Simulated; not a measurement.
# GeH₂+ (doublet): correlated methods under varied settings at angle H2–Ge1–H3 = 67.2°

Aim: run GeH₂+ (doublet) at one geometry under a spread of methods and options, and see what each costs and gives.

Method: the settings change from run to run; program: unnamed code, Gaussian basis.

14 further runs of the same task are left out: 13 that didn't finish, 1 set aside as unsound or not needed.

**1. The system**

The geometry derives from a PBE0/def2-TZVP stationary point (not a proven minimum). One angle is set to the value named; bond lengths are kept. No spin-orbit coupling is included. 

3 atoms, charge 1, spin multiplicity 2.

Atoms are counted from 1 here; the program's logs count them from 0.

Bond lengths: Ge1–H2 1.552 Å, Ge1–H3 1.552 Å. Angles: H2–Ge1–H3 67.2°.

**2. CASSCF(5,5)/cc-pVDZ**

in.yaml

```yaml
crystal:
  periodic: [false, false, false]
  atoms:
    - {symbol: Ge, position_ang: [0.000000, -0.034897, 0.000000]}
    - {symbol: H, position_ang: [0.000000, 1.257483, -0.858655]}
    - {symbol: H, position_ang: [0.000000, 1.257483, 0.858655]}
basis:
  gaussian: {orbitals: cc-pVDZ}
total_charge: 1
magnetization: {spin_polarized: false, initial_magnetization: 1}
correlation: {active_space: {window: {electrons: 5, orbitals: 5}, states: [{multiplicity: 2, weights: [1, 0.5, 1]}]}}
accuracy: high
output: {forces: true}
```

Started as:

```bash
$ dft run in.yaml --threads 1 --pin off --events-out ev --progress --plain --max-ram 2393MiB
```

Log:

```text
Functional definition: HF
  name "HF"
  cite "Fock, Z. Phys. 61, 126 (1930) doi:10.1007/BF01340294"
  parent pbe
  exchange = exact_x
  correlation = 0
728 factors; integrals over basis functions are off by at most 4.4e-9 eV
mean field evaluation 1: about -56492.3626 eV, gradient 9.2e0 eV
mean field evaluation 2: about -56492.3687 eV, gradient 9.1e0 eV
mean field evaluation 4: about -56493.0187 eV, gradient 9.3e-1 eV
mean field evaluation 8: about -56493.0345 eV, gradient 2.7e-3 eV
mean field evaluation 16: about -56492.5603 eV, gradient 4.6e-2 eV
mean field evaluation 32: about -56492.9677 eV, gradient 1.9e0 eV
mean field -56493.03453068 eV, -2076.0807266485 hartree, gradient 3.8e-8 eV, S^2 0.750000; 6 other end points of the search recorded, 0 dependent functions left out
reference -56493.03453068 eV, -2076.0807266485 hartree; 17, 16 occupied and 20, 21 virtual orbitals, 728 factors
state -56493.67281082 eV, -2076.1041830109 hartree
state -56493.21085755 eV, -2076.0872065415 hartree
state -56490.58503909 eV, -2075.9907094927 hartree
the calculation of the forces begins
WARN: the results are in doubt because the forces break the atoms' symmetry
Total energy: -56492.34531147 eV, -2076.0553983097 hartree
Atom 0 at     0.000000    -0.034897     0.000000 Å, force    -0.000000    -0.930348    -0.959676 eV/Å
Atom 1 at     0.000000     1.257483    -0.858655 Å, force     0.000000    -0.257041    -1.458379 eV/Å
Atom 2 at     0.000000     1.257483     0.858655 Å, force     0.000000     1.187389     2.418055 eV/Å
Dipole moment:     0.000000     0.104323     0.046313 e Å
In doubt: the forces break the atoms' symmetry
```

Run time: 2.4 s. Hardware: 1 thread of Intel Xeon 6975P-C, shared host.

From the report: 100 determinants; active occupations (of the averaged states) 1.97, 1.50, 1.07, 0.42, 0.04. The program marks this result as in doubt; its last lines say why.

**3. CASCI(1,5)/def2-SVP**

in.yaml

```yaml
crystal:
  periodic: [false, false, false]
  atoms:
    - {symbol: Ge, position_ang: [0.000000, -0.034897, 0.000000]}
    - {symbol: H, position_ang: [0.000000, 1.257483, -0.858655]}
    - {symbol: H, position_ang: [0.000000, 1.257483, 0.858655]}
basis:
  gaussian: {orbitals: def2-SVP}
total_charge: 1
magnetization: {spin_polarized: false, initial_magnetization: 1}
correlation: {active_space: {window: {electrons: 1, orbitals: 5}, fixed_orbitals: true, states: [{multiplicity: 2, weights: [0.5, 0.5, 0.5]}], root: 0}}
scf: {lower_state_search: off}
```

The command is unchanged.

Log, cut to the lines that bear on the results:

```text
Functional definition: HF
  name "HF"
  cite "Fock, Z. Phys. 61, 126 (1930) doi:10.1007/BF01340294"
  parent pbe
[...]
688 factors; integrals over basis functions are off by at most 1.8e-7 eV
[...]
mean field -56486.72200184 eV, -2075.8487454923 hartree, gradient 4.7e-6 eV, S^2 0.750000; 0 other end points of the search recorded, 0 dependent functions left out
reference -56486.72200184 eV, -2075.8487454923 hartree; 17, 16 occupied and 25, 26 virtual orbitals, 688 factors
state -56486.72200184 eV, -2075.8487454923 hartree
state -56482.07329598 eV, -2075.6779087029 hartree
state -56477.37081618 eV, -2075.5050957576 hartree
Total energy: -56486.72200184 eV, -2075.8487454923 hartree
Checks for a lower state left out: stability, starts, cluster_reference, orbital_swaps, neighbouring_geometries, increment
```

Wall time 0.21 s (1 thread of Intel Xeon 6975P-C, shared host).

From the report: 3 determinants; active occupations (of the averaged states) 0.33, 0.33, 0.33, 0.00, 0.00. With so small a space the active step adds no correlation: the energy is the mean field's.

**4. NEVPT2(5,4)/aug-cc-pVDZ**

in.yaml

```yaml
crystal:
  periodic: [false, false, false]
  atoms:
    - {symbol: Ge, position_ang: [0.000000, -0.034897, 0.000000]}
    - {symbol: H, position_ang: [0.000000, 1.257483, -0.858655]}
    - {symbol: H, position_ang: [0.000000, 1.257483, 0.858655]}
basis:
  gaussian: {orbitals: aug-cc-pVDZ}
total_charge: 1
magnetization: {spin_polarized: false, initial_magnetization: 1}
correlation: {method: sc_nevpt2, electrons: outside_noble_gas, active_space: {window: {electrons: 5, orbitals: 4}, states: [{multiplicity: 2, weights: [1, 1]}, {multiplicity: 4, weights: [1]}]}}
output: {forces: true}
```

Same command.

Log, cut to the lines that bear on the results:

```text
Functional definition: HF
  name "HF"
  cite "Fock, Z. Phys. 61, 126 (1930) doi:10.1007/BF01340294"
  parent pbe
[...]
953 factors; integrals over basis functions are off by at most 2.6e-7 eV
[...]
mean field -56493.07508255 eV, -2076.0822169023 hartree, gradient 2.8e-6 eV, S^2 0.750000; 6 other end points of the search recorded, 0 dependent functions left out
reference -56493.07508255 eV, -2076.0822169023 hartree; 17, 16 occupied and 37, 38 virtual orbitals, 953 factors
state -56492.91828631 eV, -2076.0764547466 hartree
state -56492.81393767 eV, -2076.0726200047 hartree
state -56492.91828631 eV, -2076.0764547466 hartree; corrected -56494.79949404 eV, -2076.1455878557 hartree
state -56492.81393767 eV, -2076.0726200047 hartree; corrected -56494.57484797 eV, -2076.1373322648 hartree
state -56491.42823834 eV, -2076.0216964935 hartree
state -56491.42823834 eV, -2076.0216964935 hartree; corrected -56492.94739176 eV, -2076.0775243522 hartree
[...]
Total energy: -56494.10724459 eV, -2076.1201481576 hartree
Atom 0 at     0.000000    -0.034897     0.000000 Å, force     0.000000    -1.860922    -0.000000 eV/Å
Atom 1 at     0.000000     1.257483    -0.858655 Å, force    -0.000000     0.930461    -1.323505 eV/Å
Atom 2 at     0.000000     1.257483     0.858655 Å, force    -0.000000     0.930461     1.323505 eV/Å
Dipole moment:    -0.000000     0.166892    -0.000000 e Å
```

It took 2.8 s on 1 thread of Intel Xeon 6975P-C, shared host.

From the report: 6 determinants; active occupations (of the averaged states) 1.99, 1.33, 1.32, 0.36.

**5. CCSD(T) on ROHF/STO-3G**

in.yaml

```yaml
crystal:
  periodic: [false, false, false]
  atoms:
    - {symbol: Ge, position_ang: [0.000000, -0.034897, 0.000000]}
    - {symbol: H, position_ang: [0.000000, 1.257483, -0.858655]}
    - {symbol: H, position_ang: [0.000000, 1.257483, 0.858655]}
basis:
  gaussian: {orbitals: STO-3G, fitting: {mean_field: def2-universal-jkfit}, point_charges: [{charge: -1.00, position_ang: [4.049, -0.583, -0.770]}]}
total_charge: 1
magnetization: {spin_polarized: false, initial_magnetization: 1}
correlation: {method: ccsd_t, electrons: outside_noble_gas}
```

Same command.

Log, cut to the lines that bear on the results:

```text
Functional definition: HF
  name "HF"
  cite "Fock, Z. Phys. 61, 126 (1930) doi:10.1007/BF01340294"
  parent pbe
[...]
302 factors; integrals over basis functions are off by at most 1.6e-2 eV
[...]
mean field -55856.33978289 eV, -2052.6826262342 hartree, gradient 2.1e-6 eV, S^2 0.750000; 2 other end points of the search recorded, 0 dependent functions left out
[...]
determinant -55856.33978289 eV, -2052.6826262342 hartree, with singles and doubles -55857.67820502 eV, -2052.7318123405 hartree
determinant -55854.94367622 eV, -2052.6313202603 hartree, with singles and doubles -55856.47536457 eV, -2052.6876087692 hartree
14 core orbitals not correlated: weight in the atoms' cores, before any rotation towards them, 0.968 or more for the frozen orbitals, at most 0.033 for the correlated occupied ones
reference -55856.33978289 eV, -2052.6826262342 hartree; 3, 2 occupied and 3, 4 virtual orbitals, 302 factors
second order -0.81957224 eV of doubles, -0.01235566 eV of singles
cycle   1  -1.33873684 eV  change   -3.1e-4 eV  update   2.0e-4
[...]
cycle   7  -1.33896359 eV  change    1.7e-6 eV  update   2.5e-6
perturbative correction -0.01142329 eV, -0.0004197983 hartree
Total energy: -55857.69016978 eV, -2052.7322520370 hartree
```

Run time: 0.24 s. Hardware: 1 thread of Intel Xeon 6975P-C, shared host.

From the report: correlation -1.3504 eV; T1 0.015; largest double amplitude 0.12.

**6. NEVPT2(1,8)/aug-cc-pVDZ**

in.yaml

```yaml
crystal:
  periodic: [false, false, false]
  atoms:
    - {symbol: Ge, position_ang: [0.000000, -0.034897, 0.000000]}
    - {symbol: H, position_ang: [0.000000, 1.257483, -0.858655]}
    - {symbol: H, position_ang: [0.000000, 1.257483, 0.858655]}
basis:
  gaussian: {orbitals: aug-cc-pVDZ}
total_charge: 1
magnetization: {spin_polarized: false, initial_magnetization: 1}
correlation: {method: sc_nevpt2, electrons: outside_noble_gas, active_space: {window: {electrons: 1, orbitals: 8}}}
```

Same command.

Log, cut to the lines that bear on the results:

```text
Functional definition: HF
  name "HF"
  cite "Fock, Z. Phys. 61, 126 (1930) doi:10.1007/BF01340294"
  parent pbe
[...]
576 factors; integrals over basis functions are off by at most 1.8e-3 eV
[...]
mean field -56493.07503081 eV, -2076.0822150006 hartree, gradient 2.9e-6 eV, S^2 0.750000; 6 other end points of the search recorded, 0 dependent functions left out
reference -56493.07503081 eV, -2076.0822150006 hartree; 17, 16 occupied and 37, 38 virtual orbitals, 576 factors
state -56493.07503081 eV, -2076.0822150006 hartree
state -56493.07503081 eV, -2076.0822150006 hartree; corrected -56494.95277824 eV, -2076.1512209461 hartree
WARN: 7 active orbitals are nearly empty or full. The corrections depend on them more than the energy does, and are more stable in an active space without them
Total energy: -56494.95277824 eV, -2076.1512209461 hartree
```

It took 3.4 s on 1 thread of Intel Xeon 6975P-C, shared host.

From the report: 4 determinants; active occupations 1.00, 0.00, 0.00, 0.00, 0.00, 0.00, 0.00, 0.00. The report marks this result as in doubt.

**7. HF/6-31G***

in.yaml

```yaml
crystal:
  periodic: [false, false, false]
  atoms:
    - {symbol: Ge, position_ang: [0.000000, -0.034897, 0.000000]}
    - {symbol: H, position_ang: [0.000000, 1.257483, -0.858655]}
    - {symbol: H, position_ang: [0.000000, 1.257483, 0.858655]}
basis:
  gaussian: {orbitals: "6-31G*", fitting: {mean_field: def2-universal-jkfit}}
total_charge: 1
magnetization: {spin_polarized: true, initial_magnetization: 1}
hamiltonian: {xc: hf}
output: {forces: true, orbitals: {seedname: orbitals}}
```

The command is unchanged.

Log, cut to the lines that bear on the results:

```text
Functional definition: HF
  name "HF"
  cite "Fock, Z. Phys. 61, 126 (1930) doi:10.1007/BF01340294"
  parent pbe
[...]
302 factors; integrals over basis functions are off by at most 8.5e-2 eV
[...]
mean field -56486.07546982 eV, -2075.8249858789 hartree, gradient 5.8e-6 eV, S^2 0.762585; 6 other end points of the search recorded, 0 dependent functions left out
[...]
reference -56486.07546982 eV, -2075.8249858789 hartree; 17, 16 occupied and 22, 23 virtual orbitals, 302 factors
Total energy: -56486.07546982 eV, -2075.8249858789 hartree
Atom 0 at     0.000000    -0.034897     0.000000 Å, force    -0.000000     2.527198    -0.000000 eV/Å
Atom 1 at     0.000000     1.257483    -0.858655 Å, force     0.000000    -1.263599    -2.801436 eV/Å
Atom 2 at     0.000000     1.257483     0.858655 Å, force    -0.000000    -1.263599     2.801436 eV/Å
Dipole moment:     0.000000    -0.106482    -0.000000 e Å
```

Wall time 0.51 s (1 thread of Intel Xeon 6975P-C, shared host).

From the report: ⟨S²⟩ of the determinant 0.763 (pure doublet: 0.75).

**8. BCCD(T)/def2-SVP**

in.yaml

```yaml
crystal:
  periodic: [false, false, false]
  atoms:
    - {symbol: Ge, position_ang: [0.000000, -0.034897, 0.000000]}
    - {symbol: H, position_ang: [0.000000, 1.257483, -0.858655]}
    - {symbol: H, position_ang: [0.000000, 1.257483, 0.858655]}
basis:
  gaussian: {orbitals: def2-SVP}
total_charge: 1
magnetization: {spin_polarized: true, initial_magnetization: 1}
hamiltonian: {xc: {name: B3LYP}}
correlation: {method: bccd_t, electrons: all}
```

Launched as before.

Log, cut to the lines that bear on the results:

```text
Functional definition: B3LYP
  name "B3LYP"
  cite "Stephens, Devlin, Chabalowski & Frisch, J. Phys. Chem. 98, 11623 (1994) doi:10.1021/j100096a001"
  cite "Becke, Phys. Rev. A 38, 3098 (1988) doi:10.1103/PhysRevA.38.3098"
  cite "Lee, Yang & Parr, Phys. Rev. B 37, 785 (1988) doi:10.1103/PhysRevB.37.785"
  cite "Vosko, Wilk & Nusair, Can. J. Phys. 58, 1200 (1980) doi:10.1139/p80-159"
[...]
418 factors; integrals over basis functions are off by at most 2.1e-3 eV
[...]
mean field -56532.64905275 eV, -2077.5365334828 hartree, gradient 2.2e-8 eV, S^2 0.754667; 6 other end points of the search recorded, 0 dependent functions left out
reference -56486.40742424 eV, -2075.8371849786 hartree; 17, 16 occupied and 25, 26 virtual orbitals, 418 factors
second order -6.73726950 eV of doubles, -0.32492950 eV of singles
cycle   1  -6.47718093 eV  change    5.6e-1 eV  update   7.8e-2
[...]
cycle   9  -6.88343444 eV  change    1.6e-5 eV  update   2.1e-5
perturbative correction -0.23185152 eV, -0.0085203864 hartree
Total energy: -56493.52271020 eV, -2076.0986669148 hartree
```

Wall time 7.5 s (1 thread of Intel Xeon 6975P-C, shared host).

From the report: ⟨S²⟩ of the determinant 0.755 (pure doublet: 0.75); correlation -7.1153 eV; largest double amplitude 0.08.

**9. NEVPT4(SD)(5,5)/cc-pVDZ**

in.yaml

```yaml
crystal:
  periodic: [false, false, false]
  atoms:
    - {symbol: Ge, position_ang: [0.000000, -0.034897, 0.000000]}
    - {symbol: H, position_ang: [0.000000, 1.257483, -0.858655]}
    - {symbol: H, position_ang: [0.000000, 1.257483, 0.858655]}
basis:
  gaussian: {orbitals: cc-pVDZ}
total_charge: 1
magnetization: {spin_polarized: false, initial_magnetization: 1}
correlation: {method: fic_nevpt4_sd, electrons: valence, active_space: {window: {electrons: 5, orbitals: 5}, states: [{multiplicity: 2, weights: [0.5, 1, 1, 1]}], root: 1}}
```

Same command.

Log, cut to the lines that bear on the results:

```text
Functional definition: HF
  name "HF"
  cite "Fock, Z. Phys. 61, 126 (1930) doi:10.1007/BF01340294"
  parent pbe
[...]
717 factors; integrals over basis functions are off by at most 1.8e-7 eV
[...]
mean field -56493.03453056 eV, -2076.0807266441 hartree, gradient 3.1e-6 eV, S^2 0.750000; 6 other end points of the search recorded, 0 dependent functions left out
reference -56493.03453056 eV, -2076.0807266441 hartree; 17, 16 occupied and 20, 21 virtual orbitals, 717 factors
state -56493.50353448 eV, -2076.0979622200 hartree
state -56493.33704631 eV, -2076.0918438926 hartree
state -56490.52007848 eV, -2075.9883222344 hartree
state -56490.38742329 eV, -2075.9834472459 hartree
state -56493.50353448 eV, -2076.0979622200 hartree; corrected -56495.92978132 eV, -2076.1871251470 hartree
state -56493.33704631 eV, -2076.0918438926 hartree; corrected -56495.68243180 eV, -2076.1780352197 hartree
state -56490.52007848 eV, -2075.9883222344 hartree; corrected -56492.64601370 eV, -2076.0664489125 hartree
state -56490.38742329 eV, -2075.9834472459 hartree; corrected -56492.76314328 eV, -2076.0707533455 hartree
Total energy: -56495.68243180 eV, -2076.1780352197 hartree
```

Run time: 2.1 s. Hardware: 1 thread of Intel Xeon 6975P-C, shared host.

From the report: 48 determinants; active occupations (of the averaged states) 1.95, 1.33, 1.08, 0.59, 0.04.

**10. CCSD(T) on ROHF/pcseg-2**

in.yaml

```yaml
crystal:
  periodic: [false, false, false]
  atoms:
    - {symbol: Ge, position_ang: [0.000000, -0.034897, 0.000000]}
    - {symbol: H, position_ang: [0.000000, 1.257483, -0.858655]}
    - {symbol: H, position_ang: [0.000000, 1.257483, 0.858655]}
basis:
  gaussian: {orbitals: pcseg-2}
total_charge: 1
magnetization: {spin_polarized: false, initial_magnetization: 1}
correlation: {method: ccsd_t, electrons: outside_noble_gas}
scf: {omitted_lower_state_checks: [cluster_reference]}
output: {forces: true}
```

Same command.

Log, cut to the lines that bear on the results:

```text
Functional definition: HF
  name "HF"
  cite "Fock, Z. Phys. 61, 126 (1930) doi:10.1007/BF01340294"
  parent pbe
[...]
442 factors; integrals over basis functions are off by at most 9.8e-4 eV
[...]
mean field -56494.25982915 eV, -2076.1257555367 hartree, gradient 3.5e-6 eV, S^2 0.750000; 6 other end points of the search recorded, 0 dependent functions left out
14 core orbitals not correlated: weight in the atoms' cores, before any rotation towards them, 1.000 or more for the frozen orbitals, at most 0.000 for the correlated occupied ones
reference -56494.25982915 eV, -2076.1257555367 hartree; 3, 2 occupied and 54, 55 virtual orbitals, 442 factors
second order -2.15585398 eV of doubles, -0.03921037 eV of singles
cycle   1  -2.56895357 eV  change   -3.7e-1 eV  update   5.4e-2
[...]
cycle  12  -2.76298222 eV  change    7.5e-7 eV  update   5.6e-7
perturbative correction -0.06954921 eV, -0.0025558864 hartree
[...]
Total energy: -56497.09236059 eV, -2076.2298491470 hartree
Atom 0 at     0.000000    -0.034897     0.000000 Å, force     0.000000     1.632695    -0.000000 eV/Å
Atom 1 at     0.000000     1.257483    -0.858655 Å, force    -0.000000    -0.816347    -2.589377 eV/Å
Atom 2 at     0.000000     1.257483     0.858655 Å, force    -0.000000    -0.816347     2.589377 eV/Å
Dipole moment:    -0.000000    -0.068784     0.000000 e Å
Checks for a lower state left out: cluster_reference
```

It took 3.7 s on 1 thread of Intel Xeon 6975P-C, shared host; peak memory 0.25 GiB.

From the report: correlation -2.8325 eV; T1 0.026; largest double amplitude 0.06.

**11. The runs in one table**

Where basis and cores are those of an earlier FCI/aug-cc-pVDZ run (-56495.6394 eV), and the state is the same kind, the miss against it is given. † marks a result that the program doubts.

```
                                                 level         correlated  functions  energy (eV)  from FCI (meV)    time
        CASSCF(5,5)/cc-pVDZ (mean of several states) †                            37  -56492.3453                   2.4 s
       CASCI(1,5)/def2-SVP (lowest root of an average)                            42  -56486.7220                  0.21 s
      NEVPT2(5,4)/aug-cc-pVDZ (mean of several states)  outside noble gas         54  -56494.1072                   2.8 s
        CCSD(T) on ROHF/STO-3G (beside a point charge)  outside noble gas         20  -55857.6902                  0.24 s
                             NEVPT2(1,8)/aug-cc-pVDZ †  outside noble gas         54  -56494.9528           686.6   3.4 s
                                             HF/6-31G*                            39  -56486.0755                  0.51 s
                  BCCD(T)/def2-SVP (on B3LYP orbitals)                all         42  -56493.5227                   7.5 s
NEVPT4(SD)(5,5)/cc-pVDZ (excited root 1 of an average)            valence         37  -56495.6824                   2.1 s
                               CCSD(T) on ROHF/pcseg-2  outside noble gas         71  -56497.0924                   3.7 s
```

**12. Results**

```
quantity                                                    value
    runs                                                        9
quickest  CASCI(1,5)/def2-SVP (lowest root of an average), 0.21 s
 slowest              BCCD(T)/def2-SVP (on B3LYP orbitals), 7.5 s
```

Total energies in different bases, with other cores or another treatment of relativity can't be set against each other. BCCD(T)/def2-SVP (on B3LYP orbitals) took 36 times as long as CASCI(1,5)/def2-SVP (lowest root of an average); the jobs differ in more than the method.
